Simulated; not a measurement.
**BaAlSiH (P3m1): convergence test of the k-point mesh, by script**

How fine a k-point mesh does BaAlSiH (P3m1) need? A script is to give a convergence test of the k-point mesh; the system is BaAlSiH (P3m1).

Computed with the Python package of the program. Level of theory: DFT r2SCAN, plane waves, PAW.

## Step 1: The system

The structure is trigonal, space group P3m1 (No. 156). The conventional cell has a = 4.334 Å, b = 4.334 Å, c = 5.263 Å, α = 90.00°, β = 90.00°, γ = 120.00°. Around Ba (site symmetry 3m) lie 3 H at 2.60 Å. Al (site symmetry 3m) is surrounded by 1 H at 1.74 Å. Si (site symmetry 3m) has 3 Al at 2.54 Å as nearest neighbours. Around H (site symmetry 3m) lie 1 Al at 1.74 Å.

No structure file is read: the coordinates are typed or built in the script.

## Step 2: The script

Input file baalsih_kconv.py:

```python
"""Convergence of BaAlSiH with the k-point mesh."""

import warnings

import dft
import matplotlib.pyplot as plt

warnings.simplefilter("ignore", dft.DeckWarning)

structure = (
    dft.Lattice.from_parameters(4.334228, 4.334228, 5.262552, alpha=90, beta=90, gamma=120)
    .space_group(156)
    .atom("Ba", (0.0, 0.0, 0.000436))
    .atom("Al", (2 / 3, 1 / 3, 0.465248))
    .atom("Si", (1 / 3, 2 / 3, 0.542307))
    .atom("H", (2 / 3, 1 / 3, 0.13491))
)

setup = structure.calculation()
setup = setup.occupations("Fixed")
setup = setup.basis(600)
setup = setup.pseudopotentials("paw").functional(dft.Functional.R2SCAN)
setup = setup.band_table()

rows = []
for value in [(2, 2, 2), (3, 3, 2), (4, 4, 3), (5, 5, 4), (6, 6, 4), (7, 7, 5)]:
    data = setup.kpoints(*value).run(threads=1, pin="off").report
    rows.append((value, data["free_energy_ev"] / len(data["lattice"]["sites"]), data["n_iterations"], data["gap_by_band_count_ev"], data["n_kpoints"]))

print("        mesh   F/atom (eV)    iterations  gap by band count (eV)      k-points")
for row in rows:
    print(f"{str(row[0]):>12s}  {row[1]:12.5f}  {row[2]:12d}  {row[3]:22.3f}  {row[4]:12d}")

# the last row is the reference
for row in rows[:-1]:
    shift = 1000 * (row[1] - rows[-1][1])
    print(f"{row[0]}: {shift:+.2f} meV/atom" + ("  (within 1 meV)" if abs(shift) < 1 else ""))
plt.figure(figsize=(4.5, 3))
plt.plot([str(row[0]) for row in rows], [1000 * (row[1] - rows[-1][1]) for row in rows], "o-")
plt.xlabel("mesh")
plt.ylabel("F - F(last) (meV/atom)")
plt.tight_layout()
plt.savefig("kconv.png", dpi=100)
```

## Step 3: The input behind the calls

The engine receives this input (first run):

```yaml
crystal:
  lattice:
    a: 4.334228
    b: 4.334228
    c: 5.262552
    alpha: 90.0
    beta: 90.0
    gamma: 120.0
  space_group: 156
  atoms:
    - { symbol: Ba, position: [0.0, 0.0, 0.000436] }
    - { symbol: Al, position: [0.6666666666666666, 0.3333333333333333, 0.465248] }
    - { symbol: Si, position: [0.3333333333333333, 0.6666666666666666, 0.542307] }
    - { symbol: H, position: [0.6666666666666666, 0.3333333333333333, 0.13491] }
basis:
  ecutwfc: 600.0
kpoints:
  mp_grid:
    grid: [2, 2, 2]
hamiltonian:
  xc: r2scan
  pseudopotentials:
    kind: paw
scf:
  occupations:
    method: fixed
output:
  eigenvalues: true
```

## Step 4: The run

Command:

```bash
> python baalsih_kconv.py
```

Standard output:

```text
        mesh   F/atom (eV)    iterations  gap by band count (eV)      k-points
   (2, 2, 2)   -1790.28532             7                   0.921             4
   (3, 3, 2)   -1790.46503             6                   1.405             6
   (4, 4, 3)   -1790.50184             6                   1.142             9
   (5, 5, 4)   -1790.51104             6                   1.100            17
   (6, 6, 4)   -1790.51386             6                   0.973            24
   (7, 7, 5)   -1790.51479             6                   1.083            32
(2, 2, 2): +229.48 meV/atom
(3, 3, 2): +49.77 meV/atom
(4, 4, 3): +12.95 meV/atom
(5, 5, 4): +3.76 meV/atom
(6, 6, 4): +0.93 meV/atom  (within 1 meV)
```

It took 20 s on 1 thread, shared host.

## Step 5: Inputs of later runs

The engine's inputs for some of the other runs:

Run 2, against run 1:

```diff
@@ -19 +19 @@
-    grid: [2, 2, 2]
+    grid: [3, 3, 2]
```

Run 3, against run 1:

```diff
@@ -19 +19 @@
-    grid: [2, 2, 2]
+    grid: [4, 4, 3]
```

Run 4, against run 1:

```diff
@@ -19 +19 @@
-    grid: [2, 2, 2]
+    grid: [5, 5, 4]
```

## Step 6: The engine's runs

From the records of these 6 runs:

```tsv
run	k mesh	energy from run 6 (meV/atom)	gap on the mesh (eV)	SCF cycles	CPU time (s)
1	[2, 2, 2]	229.48	0.92	7	1.7
2	[3, 3, 2]	49.77	1.40	6	1.8
3	[4, 4, 3]	12.95	1.14	6	2.1
4	[5, 5, 4]	3.76	1.10	6	3.1
5	[6, 6, 4]	0.93	0.97	6	4.2
6	[7, 7, 5]	0.00	1.08	6	5.1
```

## Step 7: What came out

| quantity | value |
| --- | --- |
| runs compared | 6 |
| last run but one, from the last | +0.93 meV/atom |
| within 5 meV/atom of the last run from | [5, 5, 4] |

**Reading.** From 6×6×4 on it stays within 1 meV an atom of the value at 7×7×5; the first row (2×2×2) is off by 229.5 meV and the last but one by 0.93 meV. What to keep in mind:
- Along an axis with an odd division the mesh misses the point at one half; a gap read on a finite mesh is an upper bound on this functional's gap.
- The structure comes from a database of computed cells and needn't be a stable or known phase.
- Shifts are counted from the finest mesh, which is itself no proven limit.
